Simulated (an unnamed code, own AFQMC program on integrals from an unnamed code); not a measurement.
# GeH2O (singlet): quantum Monte Carlo beside coupled cluster at angle O2–Ge1–H3 = 161.4°, cc-pVDZ, part 2 of 2

unnamed code, Gaussian basis, and an in-house AFQMC program on its integrals; all values are calculated; cc-pVDZ, frozen cores. Earlier steps stand in the parts before.

## (13) Phaseless AFQMC, CISD trial on RHF (settings varied)

It reads the integrals that the CCSD(T) run on this determinant wrote.

Started as:

```bash
afqmc ham --method phaseless --trial cisd --walkers 40 --populations 1 --least-time 40 --time-step 0.005 --steps-per-block 50 --equilibration-blocks 40 --max-blocks 240 --target-error 0.00084 --factor-cut 1e-05 --seed 4411 --release-times 0.2,0.4 --release-step 0.1 --release-every 4 --taylor-order 4
```

Log:

```text
orbitals 36  electrons 6 6  factors 278 of 542
reference energy -2151.23096015 Eh
CCSD correlation -0.30345784 Eh in 14 cycles, weight of the determinant in the CISD state 0.8537
energy of the start -2151.534418 Eh
 block  time / (1/Eh)  mean weight  energy / Eh
     1     0.250  0.9998  -2151.530872
     2     0.500  0.9985  -2151.538280
     3     0.750  1.0017  -2151.535882
     4     1.000  1.0001  -2151.534014
     5     1.250  1.0010  -2151.540557
     6     1.500  1.0021  -2151.547575
     7     1.750  1.0016  -2151.543646
     8     2.000  0.9981  -2151.546202
     9     2.250  0.9981  -2151.550241
    10     2.500  1.0008  -2151.537244
    15     3.750  0.9996  -2151.553853
    22     5.500  0.9953  -2151.551663
    29     7.250  0.9996  -2151.544554
    36     9.000  0.9990  -2151.548509
    43    10.750  0.9999  -2151.540947
    50    12.500  1.0008  -2151.540601
    57    14.250  0.9988  -2151.537545
    64    16.000  1.0000  -2151.535245
    71    17.750  0.9989  -2151.543736
    78    19.500  0.9996  -2151.529984
    85    21.250  1.0004  -2151.538875
    92    23.000  0.9984  -2151.540778
    99    24.750  1.0027  -2151.543964
   106    26.500  1.0032  -2151.572324
   113    28.250  1.0010  -2151.531713
   120    30.000  0.9955  -2151.534771
   127    31.750  0.9989  -2151.574743
   134    33.500  0.9966  -2151.534351
   141    35.250  1.0046  -2151.539133
   148    37.000  0.9985  -2151.557223
   155    38.750  0.9976  -2151.548524
   162    40.500  0.9988  -2151.554636
   169    42.250  0.9979  -2151.538856
   176    44.000  1.0001  -2151.541192
   183    45.750  0.9994  -2151.549476
   190    47.500  1.0012  -2151.543906
   197    49.250  1.0008  -2151.537646
   204    51.000  0.9990  -2151.538374
   211    52.750  0.9997  -2151.543113
   218    54.500  0.9957  -2151.579777
   225    56.250  1.0036  -2151.549963
   232    58.000  0.9990  -2151.543167
   239    59.750  1.0009  -2151.541540
   246    61.500  1.0038  -2151.547099
   253    63.250  1.0019  -2151.536952
   260    65.000  1.0005  -2151.552434
   267    66.750  1.0031  -2151.562282
   274    68.500  0.9991  -2151.538492
blocks merged  error / Eh  count
     1  0.000679  240
     2  0.000782  120
     4  0.000903  60
     8  0.001002  30
    16  0.001074  15
released: time / (1/Eh)  energy / Eh  error  mean overlap
  0.20  -2151.545798  0.001034  0.9911
  0.40  -2151.547609  0.000986  0.9855
energy -2151.545339 +/- 0.001002 Eh
```

Energy -58546.5313 ± 0.0273 eV. Caveats: constraint bias not in the error.

## (14) UHF

Contents of in.yaml:

```yaml
crystal:
  periodic: [false, false, false]
  atoms:
    - {symbol: Ge, position_ang: [0.000000, 0.156500, 0.282579]}
    - {symbol: O, position_ang: [0.000000, -0.690232, -1.295194]}
    - {symbol: H, position_ang: [0.000000, 1.322593, 1.376817]}
    - {symbol: H, position_ang: [0.000000, -1.644918, -1.182604]}
basis:
  gaussian: {orbitals: cc-pVDZ}
magnetization: {spin_polarized: true, initial_magnetization: 0}
hamiltonian: {xc: hf}
output: {orbitals: {seedname: orbitals}}
```

Started as:

```bash
dft run in.yaml --threads 1 --pin off --events-out ev --progress --plain --max-ram 1382MiB
```

Log:

```text
Functional definition: HF
  name "HF"
  cite "Fock, Z. Phys. 61, 126 (1930) doi:10.1007/BF01340294"
  parent pbe
  exchange = exact_x
  correlation = 0
542 factors; integrals over basis functions are off by at most 1.4e-3 eV
mean field evaluation 1: about -58535.0746 eV, gradient 2.6e1 eV
mean field evaluation 2: about -58535.0776 eV, gradient 2.6e1 eV
mean field evaluation 4: about -58537.8460 eV, gradient 1.6e0 eV
mean field evaluation 8: about -58537.9714 eV, gradient 2.3e-1 eV
mean field evaluation 16: about -58538.0630 eV, gradient 7.1e-1 eV
mean field evaluation 32: about -58535.0746 eV, gradient 2.6e1 eV
mean field evaluation 64: about -58538.2718 eV, gradient 1.8e0 eV
mean field evaluation 96: about -58538.3709 eV, gradient 8.1e-1 eV
mean field evaluation 128: about -58537.9435 eV, gradient 5.0e-1 eV
mean field -58538.59346262 eV, -2151.2536308674 hartree, gradient 2.2e-5 eV, S^2 0.851690; 6 other end points of the search recorded, 0 dependent functions left out
reference -58538.59346262 eV, -2151.2536308674 hartree; 21, 21 occupied and 30, 30 virtual orbitals, 542 factors
Total energy: -58538.59346262 eV, -2151.2536308674 hartree
```

Run time: 0.93 s. Hardware: 1 thread of AMD EPYC 9R45 (Zen 5), shared host.

From the report: ⟨S²⟩ of the determinant 0.852 (pure singlet: 0.00). The determinant is far from a pure spin state, so its energy mixes those of several spin states (harmless only where they are near-degenerate, as at dissociation).

## (15) CCSD(T) on UHF

Edit in.yaml of step 14 so:

```diff
@@ -10,3 +10,2 @@
 magnetization: {spin_polarized: true, initial_magnetization: 0}
-hamiltonian: {xc: hf}
-output: {orbitals: {seedname: orbitals}}
+correlation: {method: ccsd_t, electrons: outside_noble_gas, hamiltonian_folder: ham}
```

Launched as before.

Log, cut to the lines that bear on the results:

```text
Functional definition: HF
  name "HF"
  cite "Fock, Z. Phys. 61, 126 (1930) doi:10.1007/BF01340294"
  parent pbe
[...]
542 factors; integrals over basis functions are off by at most 1.4e-3 eV
[...]
mean field -58538.59346262 eV, -2151.2536308674 hartree, gradient 2.8e-6 eV, S^2 0.851689; 20 other end points of the search recorded, 0 dependent functions left out
determinant -58538.59346262 eV, -2151.2536308674 hartree, with singles and doubles -58546.27964707 eV, -2151.5360929363 hartree
determinant -58538.25070441 eV, -2151.2410347358 hartree, with singles and doubles -58545.91978606 eV, -2151.5228682879 hartree
determinant -58538.19317762 eV, -2151.2389206651 hartree, with singles and doubles -58546.16236849 eV, -2151.5317830279 hartree
determinant -58537.76241464 eV, -2151.2230904176 hartree, with singles and doubles -58545.57116093 eV, -2151.5100565508 hartree
[...]
determinant -58538.25070441 eV, -2151.2410347358 hartree, with singles and doubles -58545.93630862 eV, -2151.5234754808 hartree
determinant -58538.19317762 eV, -2151.2389206651 hartree, with singles and doubles -58546.21253366 eV, -2151.5336265638 hartree
determinant -58537.97656103 eV, -2151.2309601522 hartree, with singles and doubles -58546.23325784 eV, -2151.5343881636 hartree
determinant -58535.52645153 eV, -2151.1409202887 hartree, with singles and doubles -58544.05076675 eV, -2151.4541830952 hartree
15 core orbitals not correlated: weight in the atoms' cores, before any rotation towards them, 0.993 or more for the frozen orbitals, at most 0.006 for the correlated occupied ones
reference -58538.59346262 eV, -2151.2536308674 hartree; 6, 6 occupied and 30, 30 virtual orbitals, 542 factors
second order -7.09239802 eV of doubles, -0.00000000 eV of singles
cycle   1  -7.69624423 eV  change   -1.7e-6 eV  update   5.0e-6
perturbative correction -0.20767213 eV, -0.0076318101 hartree
Total energy: -58546.49737898 eV, -2151.5440944362 hartree
```

Run time: 8 s. Hardware: 1 thread of AMD EPYC 9R45 (Zen 5), shared host.

From the report: ⟨S²⟩ of the determinant 0.852 (pure singlet: 0.00); correlation -7.9039 eV; T1 0.039; largest double amplitude 0.06. The determinant is far from a pure spin state, so its energy mixes those of several spin states (harmless only where they are near-degenerate, as at dissociation).

This run also writes the integrals to the folder ham.

## (16) Phaseless AFQMC, CISD trial on UHF

It reads the integrals that the CCSD(T) run on this determinant wrote.

Started as:

```bash
afqmc ham --method phaseless --trial cisd --walkers 60 --populations 1 --least-time 40 --time-step 0.005 --steps-per-block 50 --equilibration-blocks 28 --max-blocks 300 --target-error 0.00042 --factor-cut 1e-05 --start spin_pure --seed 698 --release-times 0.24,0.51,0.99,1.62,2.4 --release-step 0.03 --release-every 4 --taylor-order 6
```

Log:

```text
orbitals 36  electrons 6 6  factors 278 of 542
reference energy -2151.25363087 Eh
CCSD correlation -0.28283171 Eh in 21 cycles, weight of the determinant in the CISD state 0.8600
energy of the start -2151.506449 Eh
 block  time / (1/Eh)  mean weight  energy / Eh
     1     0.250  0.9989  -2151.522565
     2     0.500  0.9971  -2151.535088
     3     0.750  0.9971  -2151.542085
     4     1.000  1.0004  -2151.535835
     5     1.250  0.9946  -2151.539544
     6     1.500  1.0008  -2151.537025
     7     1.750  1.0017  -2151.545337
     8     2.000  1.0004  -2151.545690
     9     2.250  0.9978  -2151.539189
    10     2.500  1.0013  -2151.549638
    17     4.250  0.9993  -2151.536533
    25     6.250  1.0030  -2151.552081
    33     8.250  0.9991  -2151.542535
    41    10.250  0.9974  -2151.536948
    49    12.250  1.0008  -2151.541608
    57    14.250  1.0022  -2151.539502
    65    16.250  1.0011  -2151.561146
    73    18.250  1.0000  -2151.537149
    81    20.250  0.9980  -2151.541172
    89    22.250  1.0004  -2151.543117
    97    24.250  1.0003  -2151.540418
   105    26.250  1.0000  -2151.547074
   113    28.250  1.0007  -2151.555786
   121    30.250  1.0036  -2151.616159
   129    32.250  0.9974  -2151.537444
   137    34.250  0.9998  -2151.536771
   145    36.250  1.0012  -2151.534876
   153    38.250  1.0008  -2151.546110
   161    40.250  1.0034  -2151.547545
   169    42.250  0.9978  -2151.546899
   177    44.250  1.0033  -2151.539744
   185    46.250  1.0026  -2151.539901
   193    48.250  0.9993  -2151.549794
   201    50.250  1.0014  -2151.566800
   209    52.250  1.0017  -2151.542413
   217    54.250  0.9999  -2151.541108
   225    56.250  0.9962  -2151.539371
   233    58.250  0.9926  -2151.544242
   241    60.250  1.0013  -2151.535554
   249    62.250  1.0013  -2151.555464
   257    64.250  1.0017  -2151.541384
   265    66.250  0.9993  -2151.525051
   273    68.250  1.0002  -2151.555692
   281    70.250  0.9976  -2151.537962
   289    72.250  0.9976  -2151.542180
   297    74.250  1.0017  -2151.549819
   305    76.250  1.0015  -2151.548970
   313    78.250  1.0017  -2151.544028
   321    80.250  1.0042  -2151.538492
blocks merged  error / Eh  count
     1  0.000524  300
     2  0.000639  150
     4  0.000709  75
     8  0.000709  37
    16  0.000834  18
    32  0.001132  9
released: time / (1/Eh)  energy / Eh  error  mean overlap
  0.24  -2151.546163  0.000795  1.0017
  0.51  -2151.546332  0.000883  1.0065
  0.99  -2151.546011  0.001059  1.0098
  1.62  -2151.543086  0.001427  1.0273
  2.40  -2151.546869  0.002122  1.0344
energy -2151.545709 +/- 0.000834 Eh
```

Energy -58546.5413 ± 0.0227 eV. Caveats: constraint bias not in the error; error above the target. The error still grows with block length (0.0193 to 0.0308 eV), so the bar may be too small.

## (17) Phaseless AFQMC, single-determinant trial on UHF

It reads the integrals that the CCSD(T) run on this determinant wrote.

Started as:

```bash
afqmc ham --method phaseless --trial hf --walkers 120 --populations 1 --least-time 40 --time-step 0.005 --steps-per-block 20 --equilibration-blocks 112 --max-blocks 600 --target-error 0.00126 --factor-cut 1e-05 --start spin_pure --seed 2887 --taylor-order 6
```

Log:

```text
orbitals 36  electrons 6 6  factors 278 of 542
reference energy -2151.25363087 Eh
CCSD correlation -0.28283171 Eh in 21 cycles, weight of the determinant in the CISD state 0.8600
energy of the start -2151.251693 Eh
 block  time / (1/Eh)  mean weight  energy / Eh
     1     0.100  1.0012  -2151.337725
     2     0.200  1.0018  -2151.391570
     3     0.300  1.0016  -2151.433367
     4     0.400  1.0040  -2151.486645
     5     0.500  1.0029  -2151.472537
     6     0.600  1.0008  -2151.474052
     7     0.700  1.0025  -2151.492829
     8     0.800  1.0031  -2151.485555
     9     0.900  1.0026  -2151.484219
    10     1.000  1.0027  -2151.501227
    18     1.800  1.0002  -2151.491813
    35     3.500  0.9984  -2151.514796
    52     5.200  0.9978  -2151.541707
    69     6.900  0.9985  -2151.529168
    86     8.600  1.0011  -2151.519841
   103    10.300  0.9995  -2151.550623
   120    12.000  1.0013  -2151.553873
   137    13.700  1.0007  -2151.575895
   154    15.400  0.9996  -2151.585986
   171    17.100  1.0008  -2151.548517
   188    18.800  0.9992  -2151.535693
   205    20.500  1.0001  -2151.572935
   222    22.200  1.0001  -2151.530281
   239    23.900  1.0004  -2151.513952
   256    25.600  1.0005  -2151.529097
   273    27.300  1.0016  -2151.532491
   290    29.000  0.9976  -2151.520536
   307    30.700  0.9997  -2151.541545
   324    32.400  1.0002  -2151.554365
   341    34.100  1.0003  -2151.544997
   358    35.800  0.9980  -2151.523270
   375    37.500  0.9991  -2151.524638
   392    39.200  1.0016  -2151.574221
   409    40.900  1.0025  -2151.564669
   426    42.600  1.0014  -2151.501518
   443    44.300  1.0015  -2151.516199
   460    46.000  1.0012  -2151.548470
   477    47.700  0.9978  -2151.549965
   494    49.400  1.0003  -2151.550392
   511    51.100  1.0028  -2151.557506
   528    52.800  0.9996  -2151.519191
   545    54.500  1.0022  -2151.566530
   562    56.200  0.9995  -2151.490150
   579    57.900  0.9973  -2151.546389
   596    59.600  0.9986  -2151.573409
   613    61.300  1.0012  -2151.569341
   630    63.000  0.9999  -2151.558603
   647    64.700  1.0000  -2151.551554
   664    66.400  0.9975  -2151.508573
   681    68.100  1.0004  -2151.548321
   698    69.800  0.9993  -2151.520587
blocks merged  error / Eh  count
     1  0.001150  600
     2  0.001520  300
     4  0.001974  150
     8  0.002524  75
    16  0.003192  37
    32  0.003749  18
    64  0.003957  9
energy -2151.544629 +/- 0.003749 Eh
```

Energy -58546.5119 ± 0.1020 eV. Caveats: constraint bias not in the error; error above the target.

## (18) Free-projection AFQMC, CISD trial on UHF

It reads the integrals that the CCSD(T) run on this determinant wrote.

Started as:

```bash
afqmc ham --method free --trial cisd --walkers 60 --time-step 0.03 --max-blocks 80 --target-error 0.00042 --factor-cut 1e-05 --seed 2652 --times 0,0.21,0.42,0.81,1.2,1.8,2.4,3 --taylor-order 8
```

Log:

```text
orbitals 36  electrons 6 6  factors 278 of 542
reference energy -2151.25363087 Eh
CCSD correlation -0.28283171 Eh in 21 cycles, weight of the determinant in the CISD state 0.8600
repeat  energy at the last time / Eh  error
    10  -2151.545040  0.002939
    20  -2151.546128  0.001907
    30  -2151.544861  0.001297
    40  -2151.545546  0.001219
    50  -2151.546012  0.001061
    60  -2151.546416  0.000959
    70  -2151.546587  0.000886
    80  -2151.546558  0.000851
time / (1/Eh)  energy / Eh  error  mean overlap
  0.00  -2151.536390  0.000318  1.1623
  0.21  -2151.541012  0.000373  1.1618
  0.42  -2151.542577  0.000355  1.1599
  0.81  -2151.544371  0.000461  1.1540
  1.20  -2151.544845  0.000485  1.1438
  1.80  -2151.546172  0.000659  1.1254
  2.40  -2151.546301  0.000772  1.1334
  3.00  -2151.546558  0.000851  1.1212
energy -2151.546558 +/- 0.000851 Eh
```

Energy -58546.5644 ± 0.0231 eV. Caveats: remainder of the start not in the error; start is not spin pure; error above the target.

## (19) Phaseless AFQMC, CISD trial on UHF (settings varied)

It reads the integrals that the CCSD(T) run on this determinant wrote.

Started as:

```bash
afqmc ham --method phaseless --trial cisd --walkers 40 --populations 1 --least-time 40 --time-step 0.005 --steps-per-block 50 --equilibration-blocks 40 --max-blocks 240 --target-error 0.00084 --factor-cut 1e-05 --start spin_pure --seed 4411 --release-times 0.2,0.4 --release-step 0.1 --release-every 4 --taylor-order 4
```

Log:

```text
orbitals 36  electrons 6 6  factors 278 of 542
reference energy -2151.25363087 Eh
CCSD correlation -0.28283171 Eh in 21 cycles, weight of the determinant in the CISD state 0.8600
energy of the start -2151.506449 Eh
 block  time / (1/Eh)  mean weight  energy / Eh
     1     0.250  0.9999  -2151.522583
     2     0.500  0.9984  -2151.535858
     3     0.750  1.0016  -2151.533041
     4     1.000  1.0001  -2151.532009
     5     1.250  1.0009  -2151.539601
     6     1.500  1.0021  -2151.552185
     7     1.750  1.0017  -2151.547303
     8     2.000  0.9981  -2151.547178
     9     2.250  0.9979  -2151.544570
    10     2.500  1.0008  -2151.538948
    13     3.250  1.0003  -2151.541117
    19     4.750  1.0030  -2151.542978
    25     6.250  0.9981  -2151.566894
    31     7.750  1.0056  -2151.550317
    37     9.250  1.0038  -2151.548711
    43    10.750  0.9989  -2151.542120
    49    12.250  0.9993  -2151.540789
    55    13.750  0.9838  -2151.517366
    61    15.250  0.9990  -2151.559950
    67    16.750  0.9993  -2151.553725
    73    18.250  0.9951  -2151.536260
    79    19.750  1.0025  -2151.533300
    85    21.250  1.0008  -2151.546038
    91    22.750  1.0023  -2151.529438
    97    24.250  0.9989  -2151.550871
   103    25.750  0.9978  -2151.535554
   109    27.250  1.0007  -2151.533782
   115    28.750  0.9990  -2151.538575
   121    30.250  1.0005  -2151.539742
   127    31.750  0.9984  -2151.557325
   133    33.250  1.0007  -2151.547777
   139    34.750  1.0011  -2151.543607
   145    36.250  1.0018  -2151.560970
   151    37.750  1.0021  -2151.552938
   157    39.250  0.9989  -2151.545851
   163    40.750  1.0019  -2151.560253
   169    42.250  0.9981  -2151.544334
   175    43.750  1.0016  -2151.545782
   181    45.250  1.0007  -2151.551939
   187    46.750  1.0007  -2151.549518
   193    48.250  0.9993  -2151.533728
   199    49.750  1.0029  -2151.541308
   205    51.250  0.9998  -2151.539368
   211    52.750  1.0002  -2151.532158
   217    54.250  1.0002  -2151.541442
   223    55.750  0.9985  -2151.533809
   229    57.250  1.0026  -2151.537791
   235    58.750  1.0003  -2151.536790
   241    60.250  0.9984  -2151.542468
   247    61.750  0.9995  -2151.562081
   253    63.250  1.0005  -2151.536429
   259    64.750  0.9998  -2151.550210
blocks merged  error / Eh  count
     1  0.000664  220
     2  0.000744  110
     4  0.000777  55
     8  0.000773  27
    16  0.000861  13
released: time / (1/Eh)  energy / Eh  error  mean overlap
  0.20  -2151.546560  0.001274  0.9908
  0.40  -2151.546473  0.001195  0.9905
energy -2151.544377 +/- 0.000777 Eh
```

Energy -58546.5051 ± 0.0211 eV. Caveats: constraint bias not in the error.

## (20) AFQMC on the ladder

On the RHF determinant, counted from CCSD(T) (a yardstick, not exact):

```csv
level,energy (eV),from CCSD(T) (kJ/mol),statistical error (kJ/mol)
HF,-58537.9766,+821.1,
MP2,-58545.5863,+86.9,
CCSD,-58546.2341,+24.4,
CCSD(T),-58546.4867,0.0,
"Phaseless AFQMC, CISD trial, step 0.005, 60 walkers",-58546.5339,-4.5,2.4
"Free-projection AFQMC, CISD trial, step 0.03, 60 walkers",-58546.5248,-3.7,2.7
"Phaseless AFQMC, CISD trial, step 0.005, 40 walkers",-58546.5313,-4.3,2.6
```

On the UHF determinant, counted from CCSD(T) (a yardstick, not exact):

```csv
level,energy (eV),from CCSD(T) (kJ/mol),statistical error (kJ/mol)
HF,-58538.5935,+762.6,
MP2,-58545.6859,+78.3,
CCSD,-58546.2897,+20.0,
CCSD(T),-58546.4974,0.0,
"Phaseless AFQMC, CISD trial, step 0.005, 60 walkers",-58546.5413,-4.2,2.2
"Phaseless AFQMC, single-determinant trial, step 0.005, 120 walkers",-58546.5119,-1.4,9.8
"Free-projection AFQMC, CISD trial, step 0.03, 60 walkers",-58546.5644,-6.5,2.2
"Phaseless AFQMC, CISD trial, step 0.005, 40 walkers",-58546.5051,-0.7,2.0
```

The functionals' totals stand on their own zeros and serve differences with other points: PBE -58583.090 eV; r2SCAN -58592.438 eV; PBE0 -58584.425 eV; B3LYP -58595.115 eV; wB97M-V -58589.899 eV; B2PLYP -58580.587 eV.

## (21) Summary of results

This closing draws on all 2 parts.

| quantity | value |
| --- | --- |
| Phaseless AFQMC, CISD trial on RHF from CCSD(T) | -4.5 ± 2.4 kJ/mol |
| Free-projection AFQMC, CISD trial on RHF from CCSD(T) | -3.7 ± 2.7 kJ/mol |
| Phaseless AFQMC, CISD trial on UHF from CCSD(T) | -4.2 ± 2.2 kJ/mol |
| Phaseless AFQMC, single-determinant trial on UHF from CCSD(T) | -1.4 ± 9.8 kJ/mol |
| Free-projection AFQMC, CISD trial on UHF from CCSD(T) | -6.5 ± 2.2 kJ/mol |

On RHF the phaseless walk with the CISD trial lies -4.5 kJ/mol from CCSD(T), within three error bars. Free projection has no constraint; at the last time it gives -3.7 ± 2.7 kJ/mol. On UHF the phaseless walk with the CISD trial lies -4.2 kJ/mol from CCSD(T), within three error bars. Free projection has no constraint; at the last time it gives -6.5 ± 2.2 kJ/mol, and from a start that isn't spin pure other spins can mix in. Error bars are statistical and leave out the constraint, the time step and what remains of the start.
